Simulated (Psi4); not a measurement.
# TPSS/def2-SVPD (core potential) run of CH3I (methyl iodide), part 2 of 2

Psi4 1.11. Earlier steps stand in the parts before.

**3. The doublet anion at the same level**

The input, calc.py:

```python
import psi4

psi4.set_memory('1600 MB')
psi4.set_num_threads(1)
psi4.set_output_file('ch3i.out', False)

molecule = psi4.geometry("""
-1 2
C     -0.044100    -0.162730     0.153180
I      0.368060     1.358130    -1.278460
H      0.760650    -0.889590     0.103440
H     -0.088230     0.307420     1.130650
H     -0.996380    -0.613220    -0.108810
symmetry c1
no_reorient
no_com
""")

psi4.set_options({
    'reference': 'uks',
    'puream': True,
    'e_convergence': 1e-09,
    'd_convergence': 1e-08,
    'scf_type': 'pk',
    'dft_radial_points': 99,
    'dft_spherical_points': 590,
    'maxiter': 100,
})

result, w = psi4.gradient('tpss/def2-SVPD', return_wfn=True)
print('gradient / Eh bohr^-1')
print(result.np.round(6))
print(f'energy = {w.energy():.10f} Eh')
```

Launch:

```
$ python calc.py
```

ch3i.out:

```text
Psi4 1.11 release

gradient() will perform analytic gradient computation.

   => Loading Basis Set <=

    Name: DEF2-SVPD
    Role: ORBITAL
    Keyword: BASIS

    !!!  WARNING: ECP capability is in beta. Please check occupations closely.  !!!

         ---------------------------------------------------------
                                   SCF
                              UKS Reference
                        1 Threads,   1525 MiB Core
         ---------------------------------------------------------

  ==> Geometry <==

    Molecular point group: c1
    Full point group: C1

    Geometry (in Angstrom), charge = -1, multiplicity = 2:

       Center              X                  Y                   Z               Mass
    ------------   -----------------  -----------------  -----------------  -----------------
         C           -0.044100000000    -0.162730000000     0.153180000000    12.000000000000
         I            0.368060000000     1.358130000000    -1.278460000000   126.904471900000
         H            0.760650000000    -0.889590000000     0.103440000000     1.007825032230
         H           -0.088230000000     0.307420000000     1.130650000000     1.007825032230
         H           -0.996380000000    -0.613220000000    -0.108810000000     1.007825032230

  Running in c1 symmetry.

  Rotational constants: A =      5.21312  B =      0.03650  C =      0.03650 [cm^-1]
  Rotational constants: A = 156285.50180  B =   1094.20309  C =   1094.20307 [MHz]
  Nuclear repulsion =   61.822912910671484

  Charge       = -1
  Multiplicity = 2
  Electrons    = 35
  Nalpha       = 18
  Nbeta        = 17

  ==> Algorithm <==

  SCF Algorithm Type is PK.
  DIIS enabled.
  MOM disabled.
  Fractional occupation disabled.
  Guess Type is SAD.
  Energy threshold   = 1.00e-09
  Density threshold  = 1.00e-08
  Integral threshold = 1.00e-12

  ==> Primary Basis <==

  Basis Set: DEF2-SVPD
    Blend: DEF2-SVPD
    Number of shells: 33
    Number of basis functions: 79
    Number of Cartesian functions: 84
    Spherical Harmonics?: true
    Max angular momentum: 2

  Core potential: DEF2-SVPD
    Number of shells: 4
    Number of ECP primitives: 29
    Number of ECP core electrons: 28
    Max angular momentum: 3

  ==> DFT Potential <==

   => LibXC <=

    Version 7.1.2

   => Composite Functional: TPSS <=

    TPSS Meta-GGA XC Functional

    Deriv               =              1
    GGA                 =           TRUE
    Meta                =           TRUE

    Exchange Hybrid     =          FALSE
    MP2 Hybrid          =          FALSE

   => Exchange Functionals <=

    1.0000   XC_MGGA_X_TPSS

   => Correlation Functionals <=

    1.0000   XC_MGGA_C_TPSS

   => LibXC Density Thresholds  <==

    XC_MGGA_C_TPSS:  1.00E-15
    XC_MGGA_X_TPSS:  1.00E-15

   => Molecular Quadrature <=

    Radial Scheme          =       TREUTLER
    Pruning Scheme         =           NONE
    Nuclear Scheme         =       TREUTLER

    Blocking Scheme        =         OCTREE
    BS radius alpha        =              1
    Pruning alpha          =              1
    Radial Points          =             99
    Spherical Points       =            590
    Total Points           =         280498
    Total Blocks           =           2111
    Max Points             =            256
    Max Functions          =             79
    Weights Tolerance      =       1.00E-15

  ==> Integral Setup <==

  Using in-core PK algorithm.
   Calculation information:
      Number of atoms:                   5
      Number of AO shells:              33
      Number of primitives:             58
      Number of atomic orbitals:        84
      Number of basis functions:        79

      Integral cutoff                 1.00e-12
      Number of threads:                 1

  Performing in-core PK
  Using 9988760 doubles for integral storage.
  We computed 157176 shell quartets total.
  Whereas there are 157641 unique shell quartets.

  ==> DiskJK: Disk-Based J/K Matrices <==

    J tasked:                  Yes
    K tasked:                   No
    wK tasked:                  No
    Memory [MiB]:              297
    Schwarz Cutoff:          1E-12

  Cached 50.0% of DFT collocation blocks in 0.753 [GiB].

  Minimum eigenvalue in the overlap matrix is 5.3277628857E-04.
  Reciprocal condition number of the overlap matrix is 7.1793239372E-05.
    Using symmetric orthogonalization.

  ==> Pre-Iterations <==

  SCF Guess: Superposition of Atomic Densities via on-the-fly atomic UHF (no occupation information).

   -------------------------
    Irrep   Nso     Nmo
   -------------------------
     A         79      79
   -------------------------
    Total      79      79
   -------------------------

  ==> Iterations <==

                        Total Energy        Delta E     RMS |[F,P]|

   @UKS iter SAD:  -335.21876297104217   -3.35219e+02   0.00000e+00
   @UKS iter   1:  -336.59198456544152   -1.37322e+00   1.45904e-02 ADIIS/DIIS
   @UKS iter   2:  -332.95563209307142    3.63635e+00   2.67138e-02 ADIIS/DIIS
   @UKS iter   3:  -337.43303693797822   -4.47740e+00   1.86506e-03 ADIIS/DIIS
   @UKS iter   4:  -337.43378114066246   -7.44203e-04   2.05531e-03 ADIIS/DIIS
   @UKS iter   5:  -337.45391421666807   -2.01331e-02   6.54737e-04 ADIIS/DIIS
   @UKS iter   6:  -337.45576495884256   -1.85074e-03   2.26738e-04 ADIIS/DIIS
   @UKS iter   7:  -337.45593062394948   -1.65665e-04   1.28526e-04 ADIIS/DIIS
   @UKS iter   8:  -337.45601721404853   -8.65901e-05   1.34549e-05 DIIS
   @UKS iter   9:  -337.45601814617834   -9.32130e-07   4.11455e-06 DIIS
   @UKS iter  10:  -337.45601824518400   -9.90057e-08   1.56055e-06 DIIS
   @UKS iter  11:  -337.45601825815697   -1.29730e-08   7.28745e-07 DIIS
   @UKS iter  12:  -337.45601826077535   -2.61838e-09   1.76868e-07 DIIS
   @UKS iter  13:  -337.45601826101819   -2.42835e-10   6.72231e-08 DIIS
   @UKS iter  14:  -337.45601826105502   -3.68345e-11   1.15601e-08 DIIS
   @UKS iter  15:  -337.45601826105599   -9.66338e-13   2.10795e-09 DIIS
  Energy and wave function converged.

  ==> Post-Iterations <==

   Electrons on quadrature grid:
      Nalpha   =   18.0000006047 ; deviation = 6.047e-07
      Nbeta    =   17.0000001344 ; deviation = 1.344e-07
      Ntotal   =   35.0000007391 ; deviation = 7.391e-07

   @Spin Contamination Metric:   1.439002734E-03
   @S^2 Expected:                7.500000000E-01
   @S^2 Observed:                7.514390027E-01
   @S   Expected:                5.000000000E-01
   @S   Observed:                5.000000000E-01

    Orbital Energies [Eh]
    ---------------------

    Alpha Occupied:

       1A     -9.845807     2A     -6.451631     3A     -4.509998
       4A     -4.497613     5A     -4.497613     6A     -1.624914
       7A     -1.621320     8A     -1.621320     9A     -1.611172
      10A     -1.611171    11A     -0.515417    12A     -0.409314
      13A     -0.223132    14A     -0.223130    15A     -0.147440
      16A     -0.050600    17A     -0.050600    18A      0.093658

    Alpha Virtual:

      19A      0.145609    20A      0.153363    21A      0.153364
      22A      0.157233    23A      0.210457    24A      0.230683
      25A      0.230687    26A      0.253071    27A      0.253086
      28A      0.280694    29A      0.280696    30A      0.311373
      31A      0.326970    32A      0.326972    33A      0.350066
      34A      0.444516    35A      0.452642    36A      0.452645
      37A      0.466839    38A      0.471719    39A      0.476064
      40A      0.476118    41A      0.536202    42A      0.536203
      43A      0.544591    44A      0.555908    45A      0.555990
      46A      0.661689    47A      0.699974    48A      0.699983
      49A      0.772444    50A      0.772451    51A      0.793880
      52A      0.843696    53A      0.843708    54A      0.897529
      55A      1.013680    56A      1.013720    57A      1.039360
      58A      1.104420    59A      1.134746    60A      1.134815
      61A      1.258610    62A      1.699608    63A      1.699610
      64A      1.799968    65A      1.970572    66A      1.970581
      67A      2.057314    68A      2.175915    69A      2.175921
      70A      2.377015    71A      2.650614    72A      2.650616
      73A      2.946569    74A      3.191240    75A      3.191252
      76A     18.958490    77A     18.958491    78A     19.528338
      79A     56.293309

    Beta Occupied:

       1A     -9.839517     2A     -6.451062     3A     -4.509282
       4A     -4.497131     5A     -4.497131     6A     -1.623779
       7A     -1.620554     8A     -1.620554     9A     -1.610539
      10A     -1.610539    11A     -0.507316    12A     -0.405088
      13A     -0.218891    14A     -0.218889    15A     -0.133288
      16A     -0.047023    17A     -0.047023

    Beta Virtual:

      18A      0.110983    19A      0.149870    20A      0.156616
      21A      0.156617    22A      0.170422    23A      0.215774
      24A      0.233040    25A      0.233043    26A      0.257266
      27A      0.257282    28A      0.286273    29A      0.286276
      30A      0.317381    31A      0.328296    32A      0.328298
      33A      0.361972    34A      0.446341    35A      0.455506
      36A      0.455507    37A      0.471495    38A      0.475848
      39A      0.483044    40A      0.483091    41A      0.537917
      42A      0.537919    43A      0.547088    44A      0.559906
      45A      0.559994    46A      0.664086    47A      0.703068
      48A      0.703077    49A      0.774050    50A      0.774056
      51A      0.799156    52A      0.846773    53A      0.846785
      54A      0.904630    55A      1.021709    56A      1.021747
      57A      1.049944    58A      1.113768    59A      1.138108
      60A      1.138177    61A      1.266297    62A      1.711589
      63A      1.711591    64A      1.806110    65A      1.979000
      66A      1.979008    67A      2.072775    68A      2.189403
      69A      2.189409    70A      2.386617    71A      2.661598
      72A      2.661601    73A      2.956931    74A      3.209133
      75A      3.209146    76A     18.959489    77A     18.959490
      78A     19.529435    79A     56.293821

    Final Occupation by Irrep:
              A
    DOCC [    17 ]
    SOCC [     1 ]
    NA   [    18 ]
    NB   [    17 ]

  @UKS Final Energy:  -337.45601826105599

   => Energetics <=

    Nuclear Repulsion Energy =             61.8229129106714836
    One-Electron Energy =                -700.0686190676628939
    Two-Electron Energy =                 329.5922764016706878
    DFT Exchange-Correlation Energy =     -28.8025885057352156
    Empirical Dispersion Energy =           0.0000000000000000
    VV10 Nonlocal Energy =                  0.0000000000000000
    Total Energy =                       -337.4560182610559878

  UHF NO Occupations:
  HONO-2 :   16  A 1.9999547
  HONO-1 :   17  A 1.9994315
  HONO-0 :   18  A 1.0000000
  LUNO+0 :   19  A 0.0005685
  LUNO+1 :   20  A 0.0000453
  LUNO+2 :   21  A 0.0000374
  LUNO+3 :   22  A 0.0000374

Computation Completed

Properties will be evaluated at   0.000000,   0.000000,   0.000000 [a0]

Properties computed using the SCF density matrix

 Multipole Moments:

 ------------------------------------------------------------------------------------
     Multipole            Electronic (a.u.)      Nuclear  (a.u.)        Total (a.u.)
 ------------------------------------------------------------------------------------

 L = 1.  Multiply by 2.5417464519 to convert [e a0] to [Debye]
 Dipole X            :        -17.0868580           16.2760977           -0.8107603
 Dipole Y            :        -63.0499739           60.0582931           -2.9916808
 Dipole Z            :         59.3513853          -56.5352011            2.8161843
 Magnitude           :                                                    4.1878849

 ------------------------------------------------------------------------------------

	total time  =         44 seconds =       0.73 minutes

         ------------------------------------------------------------
                                   SCF GRAD
         ------------------------------------------------------------

  ==> Geometry <==

    Molecular point group: c1
    Full point group: C1

    Geometry (in Angstrom), charge = -1, multiplicity = 2:

       Center              X                  Y                   Z               Mass
    ------------   -----------------  -----------------  -----------------  -----------------
         C           -0.044100000000    -0.162730000000     0.153180000000    12.000000000000
         I            0.368060000000     1.358130000000    -1.278460000000   126.904471900000
         H            0.760650000000    -0.889590000000     0.103440000000     1.007825032230
         H           -0.088230000000     0.307420000000     1.130650000000     1.007825032230
         H           -0.996380000000    -0.613220000000    -0.108810000000     1.007825032230

  Nuclear repulsion =   61.822912910671484

  ==> Basis Set <==

  Basis Set: DEF2-SVPD
    Blend: DEF2-SVPD
    Number of shells: 33
    Number of basis functions: 79
    Number of Cartesian functions: 84
    Spherical Harmonics?: true
    Max angular momentum: 2

  Core potential: DEF2-SVPD
    Number of shells: 4
    Number of ECP primitives: 29
    Number of ECP core electrons: 28
    Max angular momentum: 3

  ==> DirectJKGrad: Integral-Direct SCF Gradients <==

    Gradient:                    1
    J tasked:                  Yes
    K tasked:                   No
    wK tasked:                  No
    Integrals threads:           1
    Schwarz Cutoff:          1E-12

  ==> DFT Potential <==

   => LibXC <=

    Version 7.1.2

   => Composite Functional: TPSS <=

    TPSS Meta-GGA XC Functional

    Deriv               =              1
    GGA                 =           TRUE
    Meta                =           TRUE

    Exchange Hybrid     =          FALSE
    MP2 Hybrid          =          FALSE

   => Exchange Functionals <=

    1.0000   XC_MGGA_X_TPSS

   => Correlation Functionals <=

    1.0000   XC_MGGA_C_TPSS

   => LibXC Density Thresholds  <==

    XC_MGGA_C_TPSS:  1.00E-15
    XC_MGGA_X_TPSS:  1.00E-15

   => Molecular Quadrature <=

    Radial Scheme          =       TREUTLER
    Pruning Scheme         =           NONE
    Nuclear Scheme         =       TREUTLER

    Blocking Scheme        =         OCTREE
    BS radius alpha        =              1
    Pruning alpha          =              1
    Radial Points          =             99
    Spherical Points       =            590
    Total Points           =         280498
    Total Blocks           =           2111
    Max Points             =            256
    Max Functions          =             79
    Weights Tolerance      =       1.00E-15

  -Total Gradient:
     Atom            X                  Y                   Z
    ------   -----------------  -----------------  -----------------
       1        0.007560980757     0.027899882020    -0.026271044356
       2       -0.011659894764    -0.043024898891     0.040501137155
       3       -0.007463637260     0.010033744669    -0.001983681980
       4        0.001164991494    -0.002132210886    -0.012422270909
       5        0.010398130715     0.007225516354     0.000174021675

	total time  =          6 seconds =       0.10 minutes
```

Standard output:

```text
gradient / Eh bohr^-1
[[ 0.007561  0.0279   -0.026271]
 [-0.01166  -0.043025  0.040501]
 [-0.007464  0.010034 -0.001984]
 [ 0.001165 -0.002132 -0.012422]
 [ 0.010398  0.007226  0.000174]]
energy = -337.4560182611 Eh
```

Run time: 52 s. Hardware: 1 thread of Intel Xeon Platinum 8488C (Sapphire Rapids), shared host; peak memory 1.1 GiB.

**4. Results**

The summary covers parts 1 to 2.

At TPSS/def2-SVPD (core potential):

| quantity | value |
| --- | --- |
| singlet CH3I: total energy | -337.47996 Eh |
| singlet CH3I: dipole moment | 1.68 D |
| singlet CH3I: HOMO energy | -6.25 eV |
| singlet CH3I: LUMO energy | -1.62 eV |
| singlet CH3I: HOMO–LUMO gap | 4.63 eV |
| singlet CH3I: largest force on an atom | 0.627 eV/Å |
| doublet anion: total energy | -337.45602 Eh |
| doublet anion: HOMO energy (highest over α and β) | 2.55 eV |
| doublet anion: LUMO energy (lowest over α and β) | 3.02 eV |
| doublet anion: ⟨S²⟩ | 0.751 |
| doublet anion: largest force on an atom | 3.097 eV/Å |
| vertical electron affinity (to the doublet anion) | -0.651 eV |

In words: The anion lies 0.65 eV (62.9 kJ/mol) above the neutral: the electron isn't bound at this level, and such a value depends on the basis. The largest force (singlet CH3I) is 0.63 eV/Å: the shape isn't a stationary point for this species at this level. At TPSS/def2-SVPD: Experiment gives 1.62 D for the dipole moment (NIST CCCBDB), so the computed value is 0.06 D (4 %) too high. The HOMO (doublet anion) lies at positive energy, 2.55 eV, as semi-local functionals often give for anions; only total energies tell whether the electron is bound.
